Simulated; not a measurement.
Relaxation of a periodic cell of 27 atoms, Si12CN14 (host Si3N4, host structure P6_3/m, dopant C, one N atom removed), cell charge -2, to a largest force component of 0.03 eV/Å in at most 60 steps.

These are results of DFT PBE, scalar-relativistic, plane waves, PAW, not measurements. Settings: PAW set soft_1, cutoff 420 eV, k mesh 2x2x2, gaussian smearing 0.02 eV, no spin polarisation.

```xyz
27
Lattice="7.5585 0.0000 0.0000 -3.7793 6.5459 0.0000 0.0000 0.0000 5.7710" Properties=species:S:1:pos:R:3:forces:R:3
Si -1.586 5.024 0.721 0.15 0.60 0.00
Si 2.415 1.138 2.164 -0.38 -2.00 3.01
Si 0.221 2.660 0.721 0.33 0.32 0.00
Si 5.365 1.522 2.164 -0.34 0.17 0.10
Si 1.365 5.408 0.721 -0.70 -0.20 0.00
Si 3.558 3.886 2.164 0.71 -0.23 -0.24
N 2.384 0.194 0.721 0.13 -0.36 0.00
N 1.024 2.161 2.164 -0.36 -0.17 -0.88
N 6.199 1.968 0.721 0.17 -0.15 0.00
N 1.395 6.352 2.164 0.68 0.84 -0.47
N 2.755 4.384 0.721 -0.48 0.31 0.00
N -2.419 4.578 2.164 -1.47 -0.71 -0.92
N 0.000 4.364 0.721 0.07 0.10 0.00
N 3.779 2.182 2.164 0.85 0.66 -0.46
Si -1.586 5.024 3.607 0.58 3.01 0.00
Si 2.415 1.138 5.050 -0.38 -2.00 -3.01
Si 0.221 2.660 3.607 0.45 0.60 0.00
Si 5.365 1.522 5.050 -0.34 0.17 -0.10
Si 1.365 5.408 3.607 -0.87 -0.63 0.00
Si 3.558 3.886 5.050 0.71 -0.23 0.24
C 3.779 -2.182 3.607 0.44 0.20 0.00
N 1.024 2.161 5.050 -0.36 -0.17 0.88
N 6.199 1.968 3.607 -0.61 -0.98 0.00
N 1.395 6.352 5.050 0.68 0.84 0.47
N 2.755 4.384 3.607 0.96 0.05 0.00
N -2.419 4.578 5.050 -1.47 -0.71 0.92
N 3.779 2.182 5.050 0.85 0.66 0.46
```

**Question.** Where does it end, and by what steps?

**Answer.** The forces met the threshold. Limits of this set-up: coarse k mesh, no spin, though dangling bonds at a vacancy may carry it, a small cell, in which the defect meets its images, charged cell in a uniform background, uncorrected. After 7 steps the energy has fallen by 1.295 eV; Si15 moved furthest, 0.26 Å.

```json
{"step": "0", "energy less start (eV)": "0.0000", "largest force component (eV/Å)": "3.012", "accepted": "yes"}
{"step": "1", "energy less start (eV)": "-0.9686", "largest force component (eV/Å)": "1.518", "accepted": "yes"}
{"step": "2", "energy less start (eV)": "-1.2642", "largest force component (eV/Å)": "0.523", "accepted": "yes"}
{"step": "3", "energy less start (eV)": "-1.2891", "largest force component (eV/Å)": "0.204", "accepted": "yes"}
{"step": "4", "energy less start (eV)": "-1.2914", "largest force component (eV/Å)": "0.127", "accepted": "yes"}
{"step": "5", "energy less start (eV)": "-1.2943", "largest force component (eV/Å)": "0.033", "accepted": "yes"}
{"step": "6", "energy less start (eV)": "-1.2939", "largest force component (eV/Å)": "0.070", "accepted": "no"}
{"step": "7", "energy less start (eV)": "-1.2946", "largest force component (eV/Å)": "0.009", "accepted": "yes"}
```

```xyz
27
Lattice="7.5585 0.0000 0.0000 -3.7793 6.5459 0.0000 0.0000 0.0000 5.7710" Properties=species:S:1:pos:R:3
Si -1.611 5.028 0.721
Si 2.420 1.028 2.300
Si 0.281 2.649 0.721
Si 5.393 1.548 2.158
Si 1.342 5.410 0.721
Si 3.537 3.839 2.149
N 2.434 0.179 0.721
N 1.022 2.107 2.186
N 6.229 2.005 0.721
N 1.511 6.377 2.147
N 2.671 4.305 0.721
N -2.499 4.602 2.143
N -0.009 4.352 0.721
N 3.794 2.148 2.141
Si -1.669 5.267 3.607
Si 2.420 1.028 4.913
Si 0.210 2.747 3.607
Si 5.393 1.548 5.056
Si 1.388 5.419 3.607
Si 3.537 3.839 5.065
C 3.713 -2.059 3.607
N 1.022 2.107 5.028
N 6.209 1.957 3.607
N 1.511 6.377 5.067
N 2.760 4.345 3.607
N -2.499 4.602 5.071
N 3.794 2.148 5.073
```

Whether the end is a true minimum wasn't checked by a vibrational analysis.

The run took 78 s on 2 threads of Arm Neoverse N1, with other jobs on the host, peak memory 0.68 GiB.
